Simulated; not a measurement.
# HoTeI: a trial structure relaxed, part 2 of 2

Aim: relax a trial structure of HoTeI and see where it ends.

DFT PBE, scalar-relativistic, plane waves, PAW; 4f electrons in the core of a trivalent norm-conserving potential. Earlier steps stand in the parts before.

### Step 4. Full relaxation

The end of the coarse run is made exact in the group found at a tolerance of 0.06 Å and reduced to its primitive cell.

input.yaml reads:

```yaml
crystal:
  lattice:
    - [4.1687520914, 0.0, 0.0]
    - [0.0, 4.1687520914, 0.0]
    - [0.0, 0.0, 6.5862270177]
  atoms:
    - { symbol: Ho, position: [0.0, 0.0, 0.0] }
    - { symbol: Te, position: [0.5, 0.5, 0.5] }
    - { symbol: I, position: [0.5, 0.5, 0.0] }
basis:
  ecutwfc: 690
kpoints:
  mp_grid: { grid: [12, 12, 8] }
hamiltonian:
  xc: pbe
  pseudopotentials:
    kind: paw
    paw: { Ho: "pseudopotentials/pbe/nc/lanthanide_3plus/Ho.nc.paw" }
scf:
  occupations: { method: gaussian, width: 0.1 }
output:
  forces: true
  stress: true
  eigenvalues: true
  write_density: true
  write_potential: true
  elf: true
  volumetric_format: npy
relax:
  adjacent_minimum: "off"
  f_tol: 0.01
  max_steps: 80
  cell: { stress_tol: 0.05 }
```

The run is started by

```console
$ dft run input.yaml --threads 1 --pin off --max-ram 2560MiB --backend cpu --events-out ev --progress --plain --runs-dir out
```

Standard output:

```text
Warning: RAYON_NUM_THREADS=1 ignored (pool sized by the plan → 1); use --threads N
Ho: read from a norm-conserving record beside PAW files; such a site has no one-centre terms, and under a hybrid no exact exchange with its core (scaled_semilocal), whatever hamiltonian.pseudopotentials.frozen_core_exchange says
[... 10 set-up lines as earlier in the session ...]
Crystal: 3 atoms, lattice volume = 114.459 Å³
Basis set: ecut = 690 eV, 4693 PW (Γ), exchange–correlation on 72×72×120 points (8 copies of the dense FFT grid, shifted against one another)
Bands: 27, of which v1, the nominal top of the filled ones, is band 22 counted from 1 (21 counted from 0)
[... 1 set-up line as earlier in the session ...]
Space group: P4/mmm (ITA 123), of the structure as read, at distance tolerance 4.9e-5 Å
k-points: 140 of 1152
[... 9 set-up lines as earlier in the session ...]
SCF iter   1: F=—  HF=-15695.962514 eV  |F-HF|=—  |Δ(HF+E_count)|=         —  Δρ=4.64e-2  dr2=7.32e0  ethr=3.10e-3  ⟨swp⟩=6.4  Hψ=18185  notcnv=0
preconditioner: auto → LDOS  [metal: Δε(μ)=0.009 eV  Ē_g=6.411 eV  σ=0.100 eV  W_gap=0.05  n_scr=20 (ndim 8)  ℏωp=13.9 eV  f_vac=0.031  D(μ)=1.96/eV (n_scr^D=6)  β→1.0]
SCF iter   2: F=—  HF=-15695.917965 eV  |F-HF|=—  |Δ(HF+E_count)|=   4.45e-2  Δρ=5.26e-2  dr2=1.08e1  ethr=3.10e-3  ⟨swp⟩=4.8  Hψ=12152  notcnv=0  defer=34
SCF iter   3: F=—  HF=-15693.712128 eV  |F-HF|=—  |Δ(HF+E_count)|=    2.21e0  Δρ=1.20e-2  dr2=1.66e-1  ethr=3.10e-3  ⟨swp⟩=3.6  Hψ=9262  notcnv=0  defer=41
SCF iter   4: F=—  HF=-15693.706622 eV  |F-HF|=—  |Δ(HF+E_count)|=   5.51e-3  Δρ=5.54e-3  dr2=5.22e-2  ethr=3.77e-4  ⟨swp⟩=3.4  Hψ=9158  notcnv=0  defer=42
SCF iter   5: F=—  HF=-15693.696257 eV  |F-HF|=—  |Δ(HF+E_count)|=   1.04e-2  Δρ=1.72e-3  dr2=7.44e-3  ethr=1.19e-4  ⟨swp⟩=2.7  Hψ=6000  notcnv=0  defer=42
SCF iter   6: F=—  HF=-15693.695200 eV  |F-HF|=—  |Δ(HF+E_count)|=   1.06e-3  Δρ=5.96e-4  dr2=1.57e-3  ethr=1.69e-5  ⟨swp⟩=2.5  Hψ=6181  notcnv=0  defer=42
SCF iter   7: F=—  HF=-15693.695002 eV  |F-HF|=—  |Δ(HF+E_count)|=   1.98e-4  Δρ=1.72e-4  dr2=5.29e-5  ethr=3.57e-6  ⟨swp⟩=1.8  Hψ=4258  notcnv=0  defer=42
SCF iter   8: F=—  HF=-15693.695018 eV  |F-HF|=—  |Δ(HF+E_count)|=   1.57e-5  Δρ=4.99e-5  dr2=2.35e-6  ethr=1.20e-7  ⟨swp⟩=3.2  Hψ=7614  notcnv=0  defer=42
SCF iter   9: F=—  HF=-15693.695019 eV  |F-HF|=—  |Δ(HF+E_count)|=   9.65e-7  Δρ=1.83e-5  dr2=1.16e-6  ethr=5.35e-9  ⟨swp⟩=2.5  Hψ=6315  notcnv=0  defer=42
SCF iter  10: F=-15693.695019 eV  HF=-15693.695019 eV  |F-HF|=3.83e-8  |Δ(HF+E_count)|=   4.77e-8  Δρ=5.31e-6  dr2=4.51e-8  ethr=2.27e-10  ⟨swp⟩=13.1  Hψ=36875  notcnv=0
SCF 1 converged in 10 iterations: F = -15693.695019 eV  dr2 = 4.51e-8
relax step   1: F+E_penalty+E_count = -15693.69501878 eV  Δ(F+E_penalty+E_count) = +0.000e0 eV  max|allowed force component| = 4.260e-28 eV/Å  Δτ_max = 0.0000 Å  P = -0.106 GPa  Ω = 114.459 Å³  (10 SCF iters, dr2 threshold 1.00e-7 eV, accepted)
Crystal: 3 atoms, lattice volume = 114.903 Å³
Basis set: ecut = 690 eV, 4719 PW (Γ), exchange–correlation on 72×72×120 points (8 copies of the dense FFT grid, shifted against one another)
[... 2 set-up lines as earlier in the session ...]
iter 1 solved again at ethr=1.64e-4 eV; its pass at ethr=3.10e-3 eV (dr2=7.21e-2 eV) is discarded
SCF iter   1: F=—  HF=-15693.738219 eV  |F-HF|=—  |Δ(HF+E_count)|=         —  Δρ=3.42e-3  dr2=7.21e-2  ethr=1.64e-4  ⟨swp⟩=1.6  Hψ=21641  notcnv=0
preconditioner: auto → LDOS  [metal: Δε(μ)=0.007 eV  Ē_g=5.664 eV  σ=0.100 eV  W_gap=0.04  n_scr=28 (ndim 8)  ℏωp=13.0 eV  f_vac=0.029  D(μ)=2.75/eV (n_scr^D=16)  β→1.0]
SCF iter   2: F=—  HF=-15693.731162 eV  |F-HF|=—  |Δ(HF+E_count)|=   7.06e-3  Δρ=9.94e-4  dr2=3.62e-3  ethr=1.64e-4  ⟨swp⟩=1.8  Hψ=4272  notcnv=0
SCF iter   3: F=—  HF=-15693.730646 eV  |F-HF|=—  |Δ(HF+E_count)|=   5.16e-4  Δρ=1.62e-4  dr2=6.15e-5  ethr=8.22e-6  ⟨swp⟩=2.0  Hψ=5537  notcnv=0
SCF iter   4: F=—  HF=-15693.730663 eV  |F-HF|=—  |Δ(HF+E_count)|=   1.76e-5  Δρ=5.47e-5  dr2=6.49e-6  ethr=1.40e-7  ⟨swp⟩=2.2  Hψ=6847  notcnv=0
SCF iter   5: F=—  HF=-15693.730663 eV  |F-HF|=—  |Δ(HF+E_count)|=   2.48e-7  Δρ=2.14e-5  dr2=8.62e-7  ethr=1.47e-8  ⟨swp⟩=2.0  Hψ=6760  notcnv=0
SCF iter   6: F=-15693.730663 eV  HF=-15693.730663 eV  |F-HF|=8.35e-9  |Δ(HF+E_count)|=   6.68e-8  Δρ=4.68e-6  dr2=2.76e-8  ethr=6.82e-10  ⟨swp⟩=14.6  Hψ=34253  notcnv=0
SCF 2 converged in 6 iterations: F = -15693.730663 eV  dr2 = 2.76e-8
relax step   2: F+E_penalty+E_count = -15693.73066292 eV  Δ(F+E_penalty+E_count) = -3.564e-2 eV  max|allowed force component| = 4.996e-30 eV/Å  Δτ_max = 0.0000 Å  P = -0.603 GPa  Ω = 114.903 Å³  energy of the carried Pulay correction = -1.186e-5 eV  (6 SCF iters, dr2 threshold 3.00e-7 eV, accepted)
Crystal: 3 atoms, lattice volume = 109.637 Å³
Basis set: ecut = 690 eV, 4463 PW (Γ), exchange–correlation on 72×72×120 points (8 copies of the dense FFT grid, shifted against one another)
iter 1 solved again at ethr=1.03e-4 eV; its pass at ethr=3.10e-3 eV (dr2=4.54e-2 eV) is discarded
SCF iter   1: F=—  HF=-15693.747780 eV  |F-HF|=—  |Δ(HF+E_count)|=         —  Δρ=4.20e-3  dr2=4.53e-2  ethr=1.03e-4  ⟨swp⟩=2.0  Hψ=24937  notcnv=0
preconditioner: auto → LDOS  [metal: Δε(μ)=0.010 eV  Ē_g=5.784 eV  σ=0.100 eV  W_gap=0.05  n_scr=28 (ndim 8)  ℏωp=13.3 eV  f_vac=0.022  D(μ)=2.84/eV (n_scr^D=20)  β→1.0]
SCF iter   2: F=—  HF=-15693.736722 eV  |F-HF|=—  |Δ(HF+E_count)|=   1.11e-2  Δρ=2.61e-3  dr2=1.13e-2  ethr=1.03e-4  ⟨swp⟩=2.7  Hψ=5910  notcnv=0
SCF iter   3: F=—  HF=-15693.734851 eV  |F-HF|=—  |Δ(HF+E_count)|=   1.87e-3  Δρ=6.71e-4  dr2=7.30e-4  ethr=2.58e-5  ⟨swp⟩=2.1  Hψ=5992  notcnv=0  defer=1
SCF iter   4: F=—  HF=-15693.734811 eV  |F-HF|=—  |Δ(HF+E_count)|=   3.97e-5  Δρ=2.38e-4  dr2=7.31e-5  ethr=1.66e-6  ⟨swp⟩=2.1  Hψ=6288  notcnv=0  defer=2
SCF iter   5: F=—  HF=-15693.734820 eV  |F-HF|=—  |Δ(HF+E_count)|=   9.35e-6  Δρ=7.57e-5  dr2=7.79e-6  ethr=1.66e-7  ⟨swp⟩=2.0  Hψ=6763  notcnv=0  defer=2
SCF iter   6: F=—  HF=-15693.734818 eV  |F-HF|=—  |Δ(HF+E_count)|=   1.86e-6  Δρ=1.90e-5  dr2=8.17e-7  ethr=1.77e-8  ⟨swp⟩=2.5  Hψ=6788  notcnv=0  defer=2
SCF iter   7: F=-15693.734818 eV  HF=-15693.734818 eV  |F-HF|=5.51e-9  |Δ(HF+E_count)|=   8.17e-9  Δρ=4.97e-6  dr2=3.13e-8  ethr=6.82e-10  ⟨swp⟩=14.9  Hψ=34894  notcnv=0
SCF 3 converged in 7 iterations: F = -15693.734818 eV  dr2 = 3.13e-8
relax step   3: F+E_penalty+E_count = -15693.73481837 eV  Δ(F+E_penalty+E_count) = -4.155e-3 eV  max|allowed force component| = 3.550e-30 eV/Å  Δτ_max = 0.0000 Å  P = +0.657 GPa  Ω = 109.637 Å³  energy of the carried Pulay correction = +5.436e-5 eV  (7 SCF iters, dr2 threshold 3.00e-7 eV, accepted)
Crystal: 3 atoms, lattice volume = 111.537 Å³
Basis set: ecut = 690 eV, 4583 PW (Γ), exchange–correlation on 72×72×120 points (8 copies of the dense FFT grid, shifted against one another)
iter 1 solved again at ethr=2.37e-5 eV; its pass at ethr=3.10e-3 eV (dr2=1.04e-2 eV) is discarded
SCF iter   1: F=—  HF=-15693.749957 eV  |F-HF|=—  |Δ(HF+E_count)|=         —  Δρ=1.79e-3  dr2=1.01e-2  ethr=2.37e-5  ⟨swp⟩=2.0  Hψ=23838  notcnv=0
preconditioner: auto → LDOS  [metal: Δε(μ)=0.003 eV  Ē_g=5.779 eV  σ=0.100 eV  W_gap=0.02  n_scr=28 (ndim 8)  ℏωp=13.2 eV  f_vac=0.030  D(μ)=2.81/eV (n_scr^D=20)  β→1.0]
SCF iter   2: F=—  HF=-15693.747821 eV  |F-HF|=—  |Δ(HF+E_count)|=   2.14e-3  Δρ=9.87e-4  dr2=1.56e-3  ethr=2.30e-5  ⟨swp⟩=2.1  Hψ=5041  notcnv=0
SCF iter   3: F=—  HF=-15693.747631 eV  |F-HF|=—  |Δ(HF+E_count)|=   1.90e-4  Δρ=2.52e-4  dr2=1.11e-4  ethr=3.55e-6  ⟨swp⟩=2.1  Hψ=6095  notcnv=0
SCF iter   4: F=—  HF=-15693.747632 eV  |F-HF|=—  |Δ(HF+E_count)|=   3.85e-7  Δρ=1.02e-4  dr2=1.31e-5  ethr=2.51e-7  ⟨swp⟩=2.3  Hψ=6355  notcnv=0
SCF iter   5: F=—  HF=-15693.747630 eV  |F-HF|=—  |Δ(HF+E_count)|=   1.88e-6  Δρ=3.22e-5  dr2=1.16e-6  ethr=2.98e-8  ⟨swp⟩=2.0  Hψ=6773  notcnv=0
SCF iter   6: F=-15693.747629 eV  HF=-15693.747629 eV  |F-HF|=1.88e-8  |Δ(HF+E_count)|=   3.37e-7  Δρ=7.38e-6  dr2=8.91e-8  ethr=6.82e-10  ⟨swp⟩=15.0  Hψ=35558  notcnv=0
SCF 4 converged in 6 iterations: F = -15693.747629 eV  dr2 = 8.91e-8
  Residual-converged pass: ⟨swp⟩=1.0  Hψ=4342  notcnv=0  max |occ|·‖R‖ = 7.1e-9 eV (tolerance 1.0e-8 eV)  dr2=8.91e-8  dr2_onsite=1.88e-9  max |Δocc| = 2.5e-10
relax step   4: F+E_penalty+E_count = -15693.74762943 eV  Δ(F+E_penalty+E_count) = -1.281e-2 eV  max|allowed force component| = 8.349e-30 eV/Å  Δτ_max = 0.0000 Å  P = +0.118 GPa  Ω = 111.537 Å³  energy of the carried Pulay correction = +3.001e-5 eV  (6 SCF iters, dr2 threshold 3.00e-7 eV, accepted)
Crystal: 3 atoms, lattice volume = 111.950 Å³
Basis set: ecut = 690 eV, 4615 PW (Γ), exchange–correlation on 72×72×120 points (8 copies of the dense FFT grid, shifted against one another)
iter 1 solved again at ethr=1.04e-6 eV; its pass at ethr=3.10e-3 eV (dr2=4.59e-4 eV) is discarded
SCF iter   1: F=—  HF=-15693.748168 eV  |F-HF|=—  |Δ(HF+E_count)|=         —  Δρ=3.54e-4  dr2=3.27e-4  ethr=1.04e-6  ⟨swp⟩=3.2  Hψ=22769  notcnv=0
preconditioner: auto → LDOS  [metal: Δε(μ)=0.016 eV  Ē_g=5.739 eV  σ=0.100 eV  W_gap=0.09  n_scr=28 (ndim 8)  ℏωp=13.1 eV  f_vac=0.030  D(μ)=2.90/eV (n_scr^D=20)  β→1.0]
SCF iter   2: F=—  HF=-15693.748086 eV  |F-HF|=—  |Δ(HF+E_count)|=   8.29e-5  Δρ=2.09e-4  dr2=6.69e-5  ethr=7.43e-7  ⟨swp⟩=2.2  Hψ=5082  notcnv=0
SCF iter   3: F=—  HF=-15693.748093 eV  |F-HF|=—  |Δ(HF+E_count)|=   7.81e-6  Δρ=5.27e-5  dr2=4.47e-6  ethr=1.52e-7  ⟨swp⟩=2.3  Hψ=5917  notcnv=0
SCF iter   4: F=—  HF=-15693.748093 eV  |F-HF|=—  |Δ(HF+E_count)|=   5.98e-7  Δρ=2.13e-5  dr2=5.58e-7  ethr=1.01e-8  ⟨swp⟩=2.2  Hψ=6436  notcnv=0
SCF iter   5: F=-15693.748093 eV  HF=-15693.748093 eV  |F-HF|=3.78e-8  |Δ(HF+E_count)|=   1.29e-7  Δρ=6.27e-6  dr2=4.92e-8  ethr=5.38e-10  ⟨swp⟩=13.7  Hψ=34224  notcnv=0
SCF 5 converged in 5 iterations: F = -15693.748093 eV  dr2 = 4.92e-8
relax step   5: F+E_penalty+E_count = -15693.74809258 eV  Δ(F+E_penalty+E_count) = -4.632e-4 eV  max|allowed force component| = 4.470e-30 eV/Å  Δτ_max = 0.0000 Å  P = +0.016 GPa  Ω = 111.950 Å³  energy of the carried Pulay correction = +2.478e-5 eV  (5 SCF iters, dr2 threshold 2.37e-7 eV, accepted)
Basis set: ecut = 690 eV, 4615 PW (Γ), exchange–correlation on 80×80×108 points (8 copies of the dense FFT grid, shifted against one another)
Initial wavefunctions: pseudopotential atomic-orbital guess (no wavefunctions were taken with the density)
iter 1 solved again at ethr=4.50e-7 eV; its pass at ethr=3.10e-3 eV (dr2=1.98e-4 eV) is discarded
SCF iter   1: F=—  HF=-15693.748005 eV  |F-HF|=—  |Δ(HF+E_count)|=         —  Δρ=5.74e-5  dr2=1.10e-7  ethr=4.50e-7  ⟨swp⟩=4.0  Hψ=31150  notcnv=0
eigensolver tolerance schedule: the retry pair's looser diagonalisation over-reported the residual by 1805.04 of it (diagonalisation noise at 0.36 of the residual, at the tolerance the schedule requests for it); recorded, not acted on — ethr = c·dr2/N_el stays at c = 1.0e-1
preconditioner: auto → LDOS  [metal: Δε(μ)=0.016 eV  Ē_g=5.734 eV  σ=0.100 eV  W_gap=0.09  n_scr=28 (ndim 8)  ℏωp=13.1 eV  f_vac=0.030  D(μ)=2.91/eV (n_scr^D=20)  β→1.0]
SCF iter   2: F=—  HF=-15693.748103 eV  |F-HF|=—  |Δ(HF+E_count)|=   9.80e-5  Δρ=4.16e-6  dr2=4.41e-8  ethr=2.49e-10  ⟨swp⟩=3.4  Hψ=9891  notcnv=0
SCF iter   3: F=—  HF=-15693.748103 eV  |F-HF|=—  |Δ(HF+E_count)|=   4.79e-8  Δρ=1.91e-6  dr2=3.04e-9  ethr=1.00e-10  ⟨swp⟩=2.8  Hψ=7109  notcnv=0
SCF iter   4: F=—  HF=-15693.748103 eV  |F-HF|=—  |Δ(HF+E_count)|=   3.45e-8  Δρ=7.31e-7  dr2=4.22e-10  ethr=6.91e-12  ⟨swp⟩=2.1  Hψ=6717  notcnv=0
SCF iter   5: F=—  HF=-15693.748103 eV  |F-HF|=—  |Δ(HF+E_count)|=   4.98e-9  Δρ=2.72e-7  dr2=7.77e-11  ethr=1.00e-12  ⟨swp⟩=2.1  Hψ=6710  notcnv=0
SCF iter   6: F=-15693.748103 eV  HF=-15693.748103 eV  |F-HF|=3.64e-12  |Δ(HF+E_count)|=  7.53e-10  Δρ=4.09e-8  dr2=1.93e-12  ethr=1.00e-12  ⟨swp⟩=8.9  Hψ=22796  notcnv=0
SCF 6 converged in 6 iterations: F = -15693.748103 eV  dr2 = 1.93e-12
relax step   6: F+E_penalty+E_count = -15693.74810280 eV  Δ(F+E_penalty+E_count) = -1.022e-5 eV  max|allowed force component| = 9.729e-30 eV/Å  Δτ_max = 0.0000 Å  P = +0.016 GPa  Ω = 111.950 Å³  stress off target by 3.29e-2 GPa  SCF on the basis re-selected at this cell (its energy is not comparable with the rows above)  (6 SCF iters)
basis re-selected at this cell: Δ(F+E_penalty+E_count) = -1.022e-5 eV, ΔP = +0.000 GPa vs the last step (what re-selecting the basis moved, of the pressure what is left beyond the Pulay correction that the steps carried, after the strain that the cell walked since its last selection, with what the two solves' SCF thresholds leave and, on support functions, any second-order correction that the steps lacked; it is no measure of the basis error at this ecutwfc). The dense FFT grid was sized anew with the basis: this SCF ran on 40×40×54 points, the steps before it on 36×36×60, so part of this shift can come from that change (see relax.cell in the input reference). This SCF's stress stands 3.29e-2 GPa from its target on what of the cell is left free (relax.cell.stress_tol is 5.00e-2 GPa) and its largest allowed force component is 9.73e-30 eV/Å (relax.f_tol is 1.00e-2 eV/Å): within both
SCF converged after 6 iterations
Free energy (F): -15693.748103 eV
Harris-Foulkes:  -15693.748103 eV  (|F-HF|=3.64e-12)
Internal energy: -15693.733536 eV  (E = F + TS)
E sigma→0 (E₀):  -15693.740819 eV
Entropy (-TS):   -0.014567 eV (-4.856 meV/atom)
Fermi energy:    8.482687 eV
--- Per-component energies (eV) ---
  E_band       = -820.848513
  E_kinetic    = 664.745724
  E_local      = -4312.469592  (includes V_loc(G=0)·N_el)
  E_nonlocal   = -387.015400
  E_hartree    = 2223.009956
  E_xc         = -553.201794
  E_vxc        = -435.781725  (∫ρ·V_xc dr)
  E_paw        = -9478.555899  (= ΣΔE_a)
  E_vpaw       = -796.347467  (= ΣTr[D̂ρ^β])
  E_aug_tail   = 0.000026  (compensation charges beyond the density's cutoff)
  E_ewald      = -3850.246557
  E_smearing   = -0.014567  (= −TS)
  E_closure    = -0.000000  (closes the sum)
  Σ components = -15693.748103   (vs F -15693.748103, Δ=0.00e0)
--- Forces (eV/Å), atoms counted from 1 ---
  atom   1  Ho     0.00000000     0.00000000     0.00000000
  atom   2  Te     0.00000000     0.00000000     0.00000000
  atom   3  I      0.00000000    -0.00000000     0.00000000
  max |Σ_I F_I| component: 1.81e-29 eV/Å
--- Stress (GPa, compression-positive) ---
        0.008200      -0.000000       0.000000
       -0.000000       0.008200      -0.000000
        0.000000      -0.000000       0.032903
  P = ⅓ Tr σ = 0.0164 GPa (0.164 kbar)
--- Band table (eV; the first three rows and the last of 140) ---
  k-point 0: bands = ["-42.7869", "-39.2155", "-39.2144", "-39.2056", "-39.2056", "-39.1890", "-27.9539", "-27.9003", "-27.9003", "-27.7626", "-27.7610", "-17.6000", "-17.5425", "-17.5425", "-7.3493", "-1.8822", "1.9499", "3.6767", "3.6767", "6.5298", "8.2141", "8.3935", "8.3935", "8.5945", "9.4223", "9.4223", "9.4762"]
  k-point 1: bands = ["-42.7869", "-39.2155", "-39.2144", "-39.2056", "-39.2056", "-39.1890", "-27.9539", "-27.9003", "-27.9003", "-27.7626", "-27.7610", "-17.6000", "-17.5425", "-17.5425", "-7.3430", "-1.9715", "2.1837", "3.6844", "3.6844", "6.5323", "8.1839", "8.2597", "8.2597", "8.5948", "9.0226", "9.5716", "9.5716"]
  k-point 2: bands = ["-42.7869", "-39.2155", "-39.2144", "-39.2056", "-39.2056", "-39.1890", "-27.9539", "-27.9003", "-27.9003", "-27.7626", "-27.7610", "-17.6001", "-17.5425", "-17.5425", "-7.3274", "-2.1642", "2.7980", "3.7032", "3.7032", "6.5385", "7.6744", "8.0203", "8.0203", "8.5956", "8.5974", "9.8484", "9.8484"]
  k-point 139: bands = ["-42.7849", "-39.2146", "-39.2138", "-39.2057", "-39.2057", "-39.1879", "-27.9531", "-27.9007", "-27.9007", "-27.7617", "-27.7600", "-17.6019", "-17.6019", "-17.5903", "-6.9644", "-1.8524", "2.4858", "2.4858", "4.5408", "5.8560", "5.8560", "7.0495", "8.7367", "9.2729", "9.2729", "9.7679", "10.7473"]
--- Relaxed structure (5 steps of the walk, 5 accepted, 1 SCFs on fresh bases) ---
  F+E_penalty+E_count = -15693.74810280 eV   max|allowed force component| = 9.729e-30 eV/Å   (the final SCF, on the basis selected at the relaxed cell)
  cell:  # Å, volume = 111.9504 Å³
    - [4.2208633932460415, 2.0256591278608198e-33, 8.268394068380926e-35]
    - [1.69493927025089e-33, 4.2208633932460415, -9.50819590628548e-34]
    - [7.83756530025698e-34, -1.5022034266981587e-33, 6.283812678526473]
  atoms:
    - { symbol: Ho, position: [5.564280786676134e-34, 3.0183343050992582e-37, 2.9746275767679865e-40] }
    - { symbol: Te, position: [0.5, 0.5, 0.49999999999999994] }
    - { symbol: I, position: [0.5, 0.5, -1.4873137882271106e-40] }
```

Wall time 6.1 min (1 thread of Intel Xeon at 2.70GHz, shared host); peak memory 0.96 GiB.

Relaxation path:

```csv
step,E - E(step 1) (eV/cell),largest force component (eV/Å),pressure (GPa),volume (Å³)
1,0.0000,0.0000,-0.11,114.46
2,-0.0356,0.0000,-0.60,114.90
3,-0.0398,0.0000,0.66,109.64
4,-0.0526,0.0000,0.12,111.54
5,-0.0531,0.0000,0.02,111.95
6,-0.0531,0.0000,0.02,111.95
```

Step 1 is the start. Step 6 repeats the geometry before it on a plane-wave basis chosen anew for that cell, so its energy need not be comparable with the rows above.

|  | before | after | change |
| --- | --- | --- | --- |
| a (Å) | 4.169 | 4.221 | +1.3 % |
| b (Å) | 4.169 | 4.221 | +1.3 % |
| c (Å) | 6.586 | 6.284 | -4.6 % |
| volume (Å³/atom) | 38.15 | 37.32 | -2.2 % |
| shortest distance (Å) | 2.948 | 2.985 | +1.3 % |
| space group (0.01 Å) | P4/mmm | P4/mmm | same |

Forces and stress were held to the start's 16 operations: a distortion of lower symmetry was not tested.

Density in a lattice plane of the grid's cell (edges 4.22 and 6.28 Å, at 0.500 of the third edge), which holds Te and I.

Ten even steps from ' ' (0.03 e/Å³) to '@' (19.11 e/Å³):
```
            ..++##++..          
              ......            
                                
                                
                                
                                
                                
              ......            
            ..==**==..          
            --**@@**--          
            ..==**==..          
              ......            
                                
                                
                                
                                
                                
              ......            
            ..++##++..          
            --##@@##--          
```
Columns run along the first of these edges and rows up along the second, over one cell in 16 and 20 even steps from the bottom left corner. Atoms in the plane (fractional): Te at (0.50, 0.50), I at (0.50, 1.00).

ELF in the same plane.

Ten even steps from ' ' (0.02) to '@' (0.76):
```
::--**%%%%##++--::--++##%%%%**--
::::==##%%%%##******##%%%%##==::
....::++##%%##########%%##++::..
  ....::--++++******++++--::....
    ....::::----------::::....  
  ..::--==++++++++++++++==--::..
  ..--**####****++****####**--..
  ::++%%%%##++==--==++##%%%%++::
  ::**@@%%**--      --**%%@@**::
  ::##@@##++..  ::  ..++##@@##::
  ::**@@%%**--      --**%%@@**::
  ::++%%%%##++==--==++##%%%%++::
  ..--**####****++****####**--..
  ..::--==++++++++++++++==--::..
    ....::::----------::::....  
  ....::--++++******++++--::....
....::++##%%##########%%##++::..
::::==##%%%%##******##%%%%##==::
::--**%%%%##++--::--++##%%%%**--
::--**@@%%##==--@@--==##%%@@**--
```
Columns run along the first of these edges and rows up along the second, over one cell in 16 and 20 even steps from the bottom left corner. Atoms in the plane (fractional): Te at (0.50, 0.50), I at (0.50, 1.00).

Both are smooth fields of the valence electrons: close to the nuclei they are not physical.

Maxima of ELF outside the ion cores: 0.75 beside Te, off the lines to its neighbours, 1.4 Å from Te; 0.71 beside I, off the lines to its neighbours, 1.2 Å from I; 0.71 on the I–Ho line, 1.2 Å from I.

### Step 5. Results

The summary covers parts 1 to 2. Changes of volume or cell count from the first structure of part 1.

| quantity | value |
| --- | --- |
| symmetry at the end (tolerance 0.05 Å) | space group P4/mmm (No. 123) |
| conventional cell | a = 4.221 Å, b = 4.221 Å, c = 6.284 Å, α = 90.00°, β = 90.00°, γ = 90.00° |
| volume | 37.32 Å³/atom |
| energy over the elements | +0.17 eV/atom |
| gap on the mesh | none (metal) |

The space group P4/mmm (No. 123) is kept, and the volume per atom grows by 9.1 % from the first guess. The formation energy is positive, so the separate elements lie lower. No finished test with a distortion of lower symmetry is shown, so the end may be a saddle point. The runs treat Ho, I, Te without spin-orbit coupling. The lanthanide's 4f electrons sit in the core of its potential, so it is trivalent by construction and shows no f bands or moments.

